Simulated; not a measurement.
# Mg2SiNi3: a trial structure relaxed

Aim: relax Mg2SiNi3 from this start, structure listed in a database for this formula (R-3m, No. 166), and see where it ends.

Method: DFT PBE, scalar-relativistic, plane waves, PAW.

**1. The structure to begin with**

Symmetry: R-3m, No. 166, trigonal system. The conventional cell has a = 4.949 Å, b = 4.949 Å, c = 10.965 Å, α = 90.00°, β = 90.00°, γ = 120.00°. Mg (site symmetry 3m) is surrounded by 9 Ni at 2.69 to 2.83 Å and 4 Mg at 2.75 to 3.00 Å and 3 Si at 2.89 Å. Around Si (site symmetry -3m) lie 6 Ni at 2.32 Å and 6 Mg at 2.89 Å. Ni (site symmetry 2/m) has 2 Si at 2.32 Å and 4 Ni at 2.47 Å in its first shell of neighbours.

As a file:

```
Mg Si Ni
1.0
     2.47435    1.42856    3.65502
    -2.47435    1.42856    3.65502
     0.00000   -2.85713    3.65502
Mg Si Ni
2 1 3
Direct
  0.12531 0.12531 0.12531
  0.87469 0.87469 0.87469
  0.50000 0.50000 0.50000
  0.50000 0.50000 0.00000
  0.50000 0.00000 0.50000
  0.00000 0.50000 0.50000
```

**2. Quick check of gap, pressure and forces**

Contents of input.yaml:

```yaml
crystal:
  lattice:
    - [2.474346759, 1.4285647674, 3.6550155057]
    - [-2.474346759, 1.4285647674, 3.6550155057]
    - [0.0, -2.8571295347, 3.6550155057]
  atoms:
    - { symbol: Mg, position: [0.125311, 0.125311, 0.125311] }
    - { symbol: Mg, position: [0.874689, 0.874689, 0.874689] }
    - { symbol: Si, position: [0.5, 0.5, 0.5] }
    - { symbol: Ni, position: [0.5, 0.5, 0.0], spin: 2.0 }
    - { symbol: Ni, position: [0.5, 0.0, 0.5], spin: 2.0 }
    - { symbol: Ni, position: [0.0, 0.5, 0.5], spin: 2.0 }
basis:
  ecutwfc: 420
kpoints:
  mp_grid: { grid: [6, 6, 6] }
hamiltonian:
  xc: pbe
scf:
  occupations: { method: gaussian, width: 0.1 }
  lower_state_search: "off"
output:
  forces: true
  stress: true
  eigenvalues: true
  populations: true
magnetization:
  spin_polarized: true
```

On the command line:

```bash
dft run input.yaml --threads 1 --pin off --max-ram 2560MiB --backend cpu --events-out ev --progress --plain --runs-dir out
```

Output, shortened:

```text
[...]
SCF converged after 14 iterations
Magnetization: 0.0000 μB (39.0000 up, 39.0000 down)
Absolute magnetization: 0.0000 μB (∫|ρ↑−ρ↓|, with the PAW one-centre terms)
Spin contamination: 0.0000 ħ² per cell (⟨S²⟩ above its minimum at these occupations)
Per-site moments (μB) at R_I (Å): [(-1.5766896937625082e-7, 1.1102031349211348), (-1.576689693609588e-7, 1.1102031349211348), (-5.1213158058300187e-8, 0.9568383540287742), (1.6868311683269808e-6, 0.9568383540287742), (1.6868311684522358e-6, 0.9568383540287742), (1.6868311683558822e-6, [...]
Free energy (F): -22005.363637 eV
[...]
E sigma→0 (E₀):  -22005.356772 eV
Entropy (-TS):   -0.013729 eV (-2.288 meV/atom)
Fermi energy:    13.075063 eV
[...]
--- Forces (eV/Å), atoms counted from 1 ---
  atom   1  Mg     0.00000000    -0.00000000    -0.01902283
  atom   2  Mg    -0.00000000     0.00000000     0.01902283
  atom   3  Si     0.00000000     0.00000000     0.00000000
  atom   4  Ni     0.00000000     0.00000000    -0.00000000
  atom   5  Ni    -0.00000000     0.00000000     0.00000000
  atom   6  Ni     0.00000000    -0.00000000    -0.00000000
[...]
--- Stress (GPa, compression-positive) ---
        4.278137      -0.000000      -0.000000
       -0.000000       4.278137       0.000000
       -0.000000       0.000000       4.337930
  P = ⅓ Tr σ = 4.2981 GPa (42.981 kbar)
--- Band table (eV; the first three rows and the last of 64) ---
[...]
--- Löwdin populations: 6 sites ---
  site symbol       q [e]    m [muB]
     0     Mg      8.9505    -0.0000
     1     Mg      8.9505    -0.0000
     2     Si      4.9550     0.0000
     3     Ni     17.9199     0.0000
     4     Ni     17.9199     0.0000
     5     Ni     17.9199     0.0000
  spilling = 0.017746 (of n_electrons = 78.000000)
```

Run time: 24 s. Hardware: 1 thread of Arm Neoverse V2, shared host; peak memory 0.47 GiB.

Per atom:

```csv
atom,Löwdin electrons
Mg1,8.95
Mg2,8.95
Si3,4.96
Ni4,17.92
Ni5,17.92
Ni6,17.92
```

The Löwdin counts miss 1.38 of the 78 electrons, which the atomic orbitals do not span, so they are no charges.

From the probe: pressure 4.3 GPa, largest force 0.02 eV/Å, gap on this mesh none (metal). With stress or forces this large, a rough relaxation on a coarse mesh goes ahead of the careful one.

**3. Rough relaxation on the coarse mesh**

Edit input.yaml of step 2 so:

```diff
@@ -9,5 +9,5 @@
     - { symbol: Si, position: [0.5, 0.5, 0.5] }
-    - { symbol: Ni, position: [0.5, 0.5, 0.0], spin: 2.0 }
-    - { symbol: Ni, position: [0.5, 0.0, 0.5], spin: 2.0 }
-    - { symbol: Ni, position: [0.0, 0.5, 0.5], spin: 2.0 }
+    - { symbol: Ni, position: [0.5, 0.5, 0.0] }
+    - { symbol: Ni, position: [0.5, 0.0, 0.5] }
+    - { symbol: Ni, position: [0.0, 0.5, 0.5] }
 basis:
@@ -25,4 +25,6 @@
   eigenvalues: true
-  populations: true
-magnetization:
-  spin_polarized: true
+relax:
+  adjacent_minimum: "off"
+  f_tol: 0.04
+  max_steps: 70
+  cell: { stress_tol: 0.4 }
```

On the command line:

```bash
dft run input.yaml --threads 1 --pin off --max-ram 2560MiB --backend cpu --events-out ev --progress --plain --runs-dir out
```

Output:

```text
Warning: RAYON_NUM_THREADS=1 ignored (pool sized by the plan → 1); use --threads N
Engine: dft, aarch64-unknown-linux-gnu
Pseudopotentials: kind: paw
Pseudopotential: Mg, paw, valence charge 10, recommended cutoff 420 eV (normal), Mg.paw
Pseudopotential: Si, paw, valence charge 4, recommended cutoff 420 eV (normal), Si.paw
Pseudopotential: Ni, paw, valence charge 18, recommended cutoff 420 eV (normal), Ni.paw
Functional definition: PBE
  parameter kappa = 0.804
  parameter beta = 0.06672455060314922
  exchange = pbe_x(kappa = kappa, mu = beta*pi^2/3)
  correlation = pbe_c(beta = beta)
Crystal: 6 atoms, lattice volume = 77.518 Å³
Basis set: ecut = 420 eV, 1495 PW (Γ), exchange–correlation on 64×64×64 points (8 copies of the dense FFT grid, shifted against one another)
Bands: 47, of which v1, the nominal top of the filled ones, is band 39 counted from 1 (38 counted from 0)
Symmetry: 12 space group operations
Space group: R-3m (ITA 166), of the structure as read, at distance tolerance 4.3e-5 Å
k-points: 32 of 216
Non-local potential: Mg, projectors of the file, l = 0: 3, l = 1: 2, l = 2: 1
Non-local potential: Si, projectors of the file, l = 0: 2, l = 1: 2, l = 2: 2
Non-local potential: Ni, projectors of the file, l = 0: 3, l = 1: 2, l = 2: 3, l = 3: 1
PAW form: soft (Blöchl's): semilocal exchange-correlation on the pseudo side does not see the compensation charge
PAW one-centre angular grid: Mg, 110 points (default); XC on 64 Gauss nodes
PAW one-centre angular grid: Si, 110 points (default); XC on 64 Gauss nodes
PAW one-centre angular grid: Ni, 590 points (default); XC on 64 Gauss nodes
Initial density: superposition of atomic densities (neutral atoms: chi_scale 0, normalization atom), corrected by the library's trained network
Initial wavefunctions: pseudopotential atomic-orbital guess
Functional: x = pbe(κ = 0.804, μ = 0.2195149727645171), c = pbe(β = 0.06672455060314922)
SCF iter   1: F=—  HF=-22005.364117 eV  |F-HF|=—  |Δ(HF+E_count)|=         —  Δρ=3.51e-3  dr2=4.83e-3  ethr=1.77e-3  ⟨swp⟩=5.8  Hψ=5468  notcnv=0  defer=7
preconditioner: auto → Kerker (q_TF=auto, 2.731 Å⁻¹)  [metal: Δε(μ)=0.015 eV  Ē_g=6.881 eV  σ=0.100 eV  W_gap=0.08  n_scr=26 (ndim 8)  ℏωp=26.0 eV  f_vac=0.000  D(μ)=2.73/eV (n_scr^D=14)]
SCF iter   2: F=—  HF=-22005.364046 eV  |F-HF|=—  |Δ(HF+E_count)|=   7.08e-5  Δρ=1.86e-3  dr2=2.29e-3  ethr=6.20e-6  ⟨swp⟩=2.0  Hψ=2572  notcnv=0  defer=13
SCF iter   3: F=—  HF=-22005.363693 eV  |F-HF|=—  |Δ(HF+E_count)|=   3.53e-4  Δρ=5.33e-4  dr2=2.10e-4  ethr=2.93e-6  ⟨swp⟩=2.1  Hψ=1921  notcnv=0  defer=13
SCF iter   4: F=—  HF=-22005.363654 eV  |F-HF|=—  |Δ(HF+E_count)|=   3.86e-5  Δρ=2.13e-4  dr2=6.04e-5  ethr=2.69e-7  ⟨swp⟩=2.0  Hψ=1993  notcnv=0  defer=13
SCF iter   5: F=—  HF=-22005.363638 eV  |F-HF|=—  |Δ(HF+E_count)|=   1.67e-5  Δρ=1.14e-4  dr2=6.96e-6  ethr=7.74e-8  ⟨swp⟩=2.0  Hψ=1966  notcnv=0  defer=13
SCF iter   6: F=—  HF=-22005.363637 eV  |F-HF|=—  |Δ(HF+E_count)|=   1.14e-6  Δρ=2.77e-5  dr2=4.79e-7  ethr=8.93e-9  ⟨swp⟩=2.0  Hψ=1971  notcnv=0  defer=13
SCF iter   7: F=-22005.363636 eV  HF=-22005.363637 eV  |F-HF|=6.73e-8  |Δ(HF+E_count)|=   4.37e-8  Δρ=9.69e-6  dr2=8.26e-8  ethr=1.28e-10  ⟨swp⟩=8.2  Hψ=6564  notcnv=0
SCF 1 converged in 7 iterations: F = -22005.363636 eV  dr2 = 8.26e-8
relax step   1: F+E_penalty+E_count = -22005.36363649 eV  Δ(F+E_penalty+E_count) = +0.000e0 eV  max|allowed force component| = 1.898e-2 eV/Å  Δτ_max = 0.0000 Å  P = +4.298 GPa  Ω = 77.518 Å³  (7 SCF iters, dr2 threshold 1.00e-7 eV, accepted)
Crystal: 6 atoms, lattice volume = 79.084 Å³
Basis set: ecut = 420 eV, 1537 PW (Γ), exchange–correlation on 64×64×64 points (8 copies of the dense FFT grid, shifted against one another)
Initial density: handed on by an earlier stage of this run
Initial wavefunctions: those handed on with the density
iter 1 solved again at ethr=8.35e-6 eV; its pass at ethr=3.10e-3 eV (dr2=6.51e-3 eV) is discarded
SCF iter   1: F=—  HF=-22005.392319 eV  |F-HF|=—  |Δ(HF+E_count)|=         —  Δρ=3.61e-3  dr2=6.63e-3  ethr=8.35e-6  ⟨swp⟩=1.7  Hψ=6575  notcnv=0
preconditioner: auto → Kerker (q_TF=auto, 2.722 Å⁻¹)  [metal: Δε(μ)=0.027 eV  Ē_g=6.791 eV  σ=0.100 eV  W_gap=0.15  n_scr=26 (ndim 8)  ℏωp=25.7 eV  f_vac=0.000  D(μ)=2.82/eV (n_scr^D=20)]
SCF iter   2: F=—  HF=-22005.391513 eV  |F-HF|=—  |Δ(HF+E_count)|=   8.07e-4  Δρ=1.00e-3  dr2=6.41e-4  ethr=8.35e-6  ⟨swp⟩=1.0  Hψ=1506  notcnv=0
SCF iter   3: F=—  HF=-22005.391364 eV  |F-HF|=—  |Δ(HF+E_count)|=   1.48e-4  Δρ=3.20e-4  dr2=1.02e-4  ethr=8.22e-7  ⟨swp⟩=1.3  Hψ=1515  notcnv=0
SCF iter   4: F=—  HF=-22005.391340 eV  |F-HF|=—  |Δ(HF+E_count)|=   2.40e-5  Δρ=1.76e-4  dr2=3.75e-5  ethr=1.30e-7  ⟨swp⟩=2.0  Hψ=2084  notcnv=0
SCF iter   5: F=—  HF=-22005.391333 eV  |F-HF|=—  |Δ(HF+E_count)|=   7.14e-6  Δρ=3.55e-5  dr2=2.71e-6  ethr=4.81e-8  ⟨swp⟩=1.5  Hψ=1565  notcnv=0
SCF iter   6: F=-22005.391332 eV  HF=-22005.391332 eV  |F-HF|=1.35e-7  |Δ(HF+E_count)|=   9.33e-7  Δρ=1.16e-5  dr2=1.19e-7  ethr=7.69e-10  ⟨swp⟩=5.9  Hψ=6450  notcnv=0
SCF 2 converged in 6 iterations: F = -22005.391332 eV  dr2 = 1.19e-7
relax step   2: F+E_penalty+E_count = -22005.39133188 eV  Δ(F+E_penalty+E_count) = -2.770e-2 eV  max|allowed force component| = 4.558e-3 eV/Å  Δτ_max = 0.0001 Å  P = +1.529 GPa  Ω = 79.084 Å³  energy of the carried Pulay correction = -3.111e-4 eV  (6 SCF iters, dr2 threshold 6.00e-7 eV, accepted)
Crystal: 6 atoms, lattice volume = 79.964 Å³
Basis set: ecut = 420 eV, 1573 PW (Γ), exchange–correlation on 64×64×64 points (8 copies of the dense FFT grid, shifted against one another)
iter 1 solved again at ethr=2.02e-6 eV; its pass at ethr=3.10e-3 eV (dr2=1.58e-3 eV) is discarded
SCF iter   1: F=—  HF=-22005.395847 eV  |F-HF|=—  |Δ(HF+E_count)|=         —  Δρ=1.81e-3  dr2=1.67e-3  ethr=2.02e-6  ⟨swp⟩=1.6  Hψ=6436  notcnv=0
preconditioner: auto → Kerker (q_TF=auto, 2.717 Å⁻¹)  [metal: Δε(μ)=0.008 eV  Ē_g=6.710 eV  σ=0.100 eV  W_gap=0.04  n_scr=26 (ndim 8)  ℏωp=25.6 eV  f_vac=0.000  D(μ)=2.84/eV (n_scr^D=20)]
SCF iter   2: F=—  HF=-22005.395629 eV  |F-HF|=—  |Δ(HF+E_count)|=   2.17e-4  Δρ=5.21e-4  dr2=1.76e-4  ethr=2.02e-6  ⟨swp⟩=1.0  Hψ=1504  notcnv=0
SCF iter   3: F=—  HF=-22005.395584 eV  |F-HF|=—  |Δ(HF+E_count)|=   4.53e-5  Δρ=1.65e-4  dr2=2.98e-5  ethr=2.26e-7  ⟨swp⟩=1.3  Hψ=1592  notcnv=0
SCF iter   4: F=—  HF=-22005.395578 eV  |F-HF|=—  |Δ(HF+E_count)|=   6.06e-6  Δρ=1.01e-4  dr2=1.24e-5  ethr=3.81e-8  ⟨swp⟩=2.0  Hψ=2233  notcnv=0
SCF iter   5: F=—  HF=-22005.395575 eV  |F-HF|=—  |Δ(HF+E_count)|=   2.34e-6  Δρ=1.81e-5  dr2=6.73e-7  ethr=1.59e-8  ⟨swp⟩=1.7  Hψ=1588  notcnv=0
SCF iter   6: F=-22005.395575 eV  HF=-22005.395575 eV  |F-HF|=3.36e-8  |Δ(HF+E_count)|=   2.31e-7  Δρ=7.29e-6  dr2=3.71e-8  ethr=7.69e-10  ⟨swp⟩=5.0  Hψ=6114  notcnv=0
SCF 3 converged in 6 iterations: F = -22005.395575 eV  dr2 = 3.71e-8
relax step   3: F+E_penalty+E_count = -22005.39557522 eV  Δ(F+E_penalty+E_count) = -4.243e-3 eV  max|allowed force component| = 1.231e-2 eV/Å  Δτ_max = 0.0025 Å  P = +0.083 GPa  Ω = 79.964 Å³  energy of the carried Pulay correction = -4.827e-4 eV  (6 SCF iters, dr2 threshold 6.00e-7 eV, accepted)
Initial wavefunctions: pseudopotential atomic-orbital guess (no wavefunctions were taken with the density)
iter 1 solved again at ethr=4.65e-7 eV; its pass at ethr=3.10e-3 eV (dr2=3.63e-4 eV) is discarded
SCF iter   1: F=—  HF=-22005.395172 eV  |F-HF|=—  |Δ(HF+E_count)|=         —  Δρ=5.68e-4  dr2=5.47e-6  ethr=4.65e-7  ⟨swp⟩=3.0  Hψ=8867  notcnv=0
preconditioner: auto → Kerker (q_TF=auto, 2.717 Å⁻¹)  [metal: Δε(μ)=0.011 eV  Ē_g=6.707 eV  σ=0.100 eV  W_gap=0.06  n_scr=26 (ndim 8)  ℏωp=25.6 eV  f_vac=0.000  D(μ)=2.83/eV (n_scr^D=20)]
SCF iter   2: F=—  HF=-22005.395795 eV  |F-HF|=—  |Δ(HF+E_count)|=   6.23e-4  Δρ=2.89e-4  dr2=1.45e-6  ethr=7.02e-9  ⟨swp⟩=2.0  Hψ=1780  notcnv=0
SCF iter   3: F=—  HF=-22005.396014 eV  |F-HF|=—  |Δ(HF+E_count)|=   2.18e-4  Δρ=5.52e-6  dr2=5.52e-9  ethr=1.86e-9  ⟨swp⟩=1.4  Hψ=1528  notcnv=0
iter 4 did not close the SCF: its close was put off for the readings that it lacked (scf_convergence_deferred on its scf_iter line)
SCF iter   4: F=-22005.396014 eV  HF=-22005.396014 eV  |F-HF|=1.09e-9  |Δ(HF+E_count)|=   5.71e-8  Δρ=1.19e-6  dr2=1.83e-9  ethr=7.08e-12  ⟨swp⟩=2.1  Hψ=2578  notcnv=0
iter 5 did not close the SCF: its close was put off for the readings that it lacked (scf_convergence_deferred on its scf_iter line)
SCF iter   5: F=-22005.396014 eV  HF=-22005.396014 eV  |F-HF|=1.02e-10  |Δ(HF+E_count)|=  3.46e-10  Δρ=3.54e-7  dr2=1.50e-10  ethr=2.34e-12  ⟨swp⟩=2.4  Hψ=2255  notcnv=0
SCF iter   6: F=-22005.396014 eV  HF=-22005.396014 eV  |F-HF|=1.82e-11  |Δ(HF+E_count)|=  4.37e-11  Δρ=1.72e-7  dr2=2.40e-11  ethr=1.00e-12  ⟨swp⟩=2.0  Hψ=4370  notcnv=0
SCF 4 converged in 6 iterations: F = -22005.396014 eV  dr2 = 2.40e-11
relax step   4: F+E_penalty+E_count = -22005.39601372 eV  Δ(F+E_penalty+E_count) = -4.385e-4 eV  max|allowed force component| = 1.228e-2 eV/Å  Δτ_max = 0.0000 Å  P = +0.081 GPa  Ω = 79.964 Å³  stress off target by 1.18e-1 GPa  SCF on the basis re-selected at this cell (its energy is not comparable with the rows above)  (6 SCF iters)
basis re-selected at this cell: Δ(F+E_penalty+E_count) = -4.385e-4 eV, ΔP = -0.002 GPa vs the last step (what re-selecting the basis moved, of the pressure what is left beyond the Pulay correction that the steps carried, after the strain that the cell walked since its last selection, with what the two solves' SCF thresholds leave and, on support functions, any second-order correction that the steps lacked; it is no measure of the basis error at this ecutwfc). This SCF's stress stands 1.18e-1 GPa from its target on what of the cell is left free (relax.cell.stress_tol is 4.00e-1 GPa) and its largest allowed force component is 1.23e-2 eV/Å (relax.f_tol is 4.00e-2 eV/Å): within both
SCF converged after 6 iterations
Free energy (F): -22005.396014 eV
Harris-Foulkes:  -22005.396014 eV  (|F-HF|=1.82e-11)
Internal energy: -22005.381869 eV  (E = F + TS)
E sigma→0 (E₀):  -22005.388941 eV
Entropy (-TS):   -0.014145 eV (-2.357 meV/atom)
Fermi energy:    12.575858 eV
--- Per-component energies (eV) ---
  E_band       = -1684.719961
  E_kinetic    = 1049.091572
  E_local      = -15857.548536  (includes V_loc(G=0)·N_el)
  E_nonlocal   = 2124.292259
  E_hartree    = 6547.783040
  E_xc         = -371.091799
  E_vxc        = -454.333605  (∫ρ·V_xc dr)
  E_paw        = -5990.541496  (= ΣΔE_a)
  E_vpaw       = -1641.788875  (= ΣTr[D̂ρ^β])
  E_aug_tail   = 0.001530  (compensation charges beyond the density's cutoff)
  E_ewald      = -9507.368438
  E_smearing   = -0.014145  (= −TS)
  E_closure    = 0.000000  (closes the sum)
  Σ components = -22005.396014   (vs F -22005.396014, Δ=0.00e0)
--- Forces (eV/Å), atoms counted from 1 ---
  atom   1  Mg     0.00000000    -0.00000000    -0.01227708
  atom   2  Mg    -0.00000000     0.00000000     0.01227708
  atom   3  Si     0.00000000     0.00000000     0.00000000
  atom   4  Ni    -0.00000000     0.00000000    -0.00000000
  atom   5  Ni     0.00000000    -0.00000000     0.00000000
  atom   6  Ni     0.00000000    -0.00000000     0.00000000
  max |Σ_I F_I| component: 5.78e-19 eV/Å
--- Stress (GPa, compression-positive) ---
        0.062481      -0.000000       0.000000
       -0.000000       0.062481       0.000000
        0.000000       0.000000       0.118133
  P = ⅓ Tr σ = 0.0810 GPa (0.810 kbar)
--- Band table (eV; the first three rows and the last of 32) ---
  k-point 0: bands = ["-90.4455", "-90.4297", "-90.4297", "-62.6293", "-62.6228", "-51.0587", "-50.9834", "-50.9834", "-50.8114", "-50.7785", "-50.7785", "-50.7219", "-50.7219", "-50.7053", "-29.3987", "-29.3900", "-29.3900", "-29.3752", "-29.3752", "-29.3607", "2.0924", "7.8091", "8.9068", "9.6779", "9.6779", "9.7680", "9.8193", "9.8193", "10.4134", "10.4401", "10.4401", "10.8024", "10.8024", "11.5975", "11.5975", "11.6044", "11.7470", "11.7470", "12.5813", "13.4813", "14.6157", "15.3011", "15.3011", "15.5156", "15.5156", "17.5351", "18.5395"]
  k-point 1: bands = ["-90.4446", "-90.4306", "-90.4297", "-62.6290", "-62.6230", "-51.0535", "-50.9869", "-50.9829", "-50.8083", "-50.7779", "-50.7746", "-50.7275", "-50.7235", "-50.7081", "-29.3989", "-29.3905", "-29.3901", "-29.3752", "-29.3748", "-29.3606", "2.2956", "7.6038", "8.9611", "9.1126", "9.5884", "9.6832", "9.7989", "9.7991", "10.0921", "10.4153", "10.6324", "10.8134", "11.2224", "11.5056", "11.5685", "11.6277", "11.7521", "11.7872", "12.4045", "13.2163", "14.6294", "14.9427", "15.1079", "15.7389", "16.4804", "17.9390", "18.2804"]
  k-point 2: bands = ["-90.4422", "-90.4330", "-90.4297", "-62.6285", "-62.6235", "-51.0405", "-50.9963", "-50.9819", "-50.8011", "-50.7751", "-50.7639", "-50.7415", "-50.7309", "-50.7124", "-29.3993", "-29.3912", "-29.3902", "-29.3751", "-29.3741", "-29.3603", "2.8188", "6.6806", "8.7296", "9.0503", "9.3417", "9.4957", "9.8803", "10.1097", "10.1109", "10.4056", "10.7790", "10.8345", "10.9530", "11.0573", "11.3582", "11.6143", "11.8066", "12.0517", "12.2328", "13.1679", "14.0403", "14.5804", "16.1492", "16.5159", "16.6193", "19.0085", "20.0155"]
  k-point 31: bands = ["-90.4455", "-90.4297", "-90.4297", "-62.6261", "-62.6259", "-51.0593", "-50.9834", "-50.9834", "-50.8117", "-50.7786", "-50.7786", "-50.7218", "-50.7218", "-50.7053", "-29.3989", "-29.3939", "-29.3939", "-29.3714", "-29.3714", "-29.3611", "3.9693", "5.6107", "8.2245", "8.2245", "8.7961", "9.2109", "10.0610", "10.0610", "10.3401", "10.4454", "10.7614", "10.7614", "11.5110", "11.5110", "11.5290", "11.7549", "11.7549", "11.9058", "11.9058", "12.5805", "13.9775", "13.9775", "16.0694", "17.5920", "17.5920", "19.4548", "19.8138"]
--- Relaxed structure (3 steps of the walk, 3 accepted, 1 SCFs on fresh bases) ---
  F+E_penalty+E_count = -22005.39601372 eV   max|allowed force component| = 1.228e-2 eV/Å   (the final SCF, on the basis selected at the relaxed cell)
  cell:  # Å, volume = 79.9637 Å³
    - [2.5022340474838005, 1.4446655009070304, 3.6867742318124925]
    - [-2.5022340474838005, 1.4446655009070304, 3.6867742318124925]
    - [5.61297541594025e-36, -2.8893310017636264, 3.6867742318322554]
  atoms:
    - { symbol: Mg, position: [0.12553304875576377, 0.12553304875576377, 0.12553304875576374] }
    - { symbol: Mg, position: [0.8744669512442363, 0.8744669512442363, 0.8744669512442363] }
    - { symbol: Si, position: [0.5, 0.5, 0.5] }
    - { symbol: Ni, position: [0.5, 0.5, 0.0] }
    - { symbol: Ni, position: [0.5, 0.0, 0.5] }
    - { symbol: Ni, position: [0.0, 0.5, 0.5] }
```

Run time: 26 s. Hardware: 1 thread of Arm Neoverse V2, shared host; peak memory 0.41 GiB.

Step by step:

| step | E - E(step 1) (eV/cell) | largest force component (eV/Å) | pressure (GPa) | volume (Å³) |
| --- | --- | --- | --- | --- |
| 1 | 0.0000 | 0.0190 | 4.30 | 77.52 |
| 2 | -0.0277 | 0.0046 | 1.53 | 79.08 |
| 3 | -0.0319 | 0.0123 | 0.08 | 79.96 |
| 4 | -0.0324 | 0.0123 | 0.08 | 79.96 |

Step 1 is the start. Step 4 repeats the geometry before it on a plane-wave basis chosen anew for that cell, so its energy need not be comparable with the rows above.

Lengths and angles in the start's conventional setting:

|  | before | after | change |
| --- | --- | --- | --- |
| a (Å) | 4.949 | 5.004 | +1.1 % |
| b (Å) | 4.949 | 5.004 | +1.1 % |
| c (Å) | 10.965 | 11.060 | +0.9 % |
| volume (Å³/atom) | 12.92 | 13.33 | +3.2 % |
| shortest distance (Å) | 2.320 | 2.342 | +1.0 % |
| space group (0.01 Å) | R-3m | R-3m | same |

The run keeps the 12 symmetry operations of the start, so it could not have lowered the symmetry.

(Continued in part 2 of 2.)
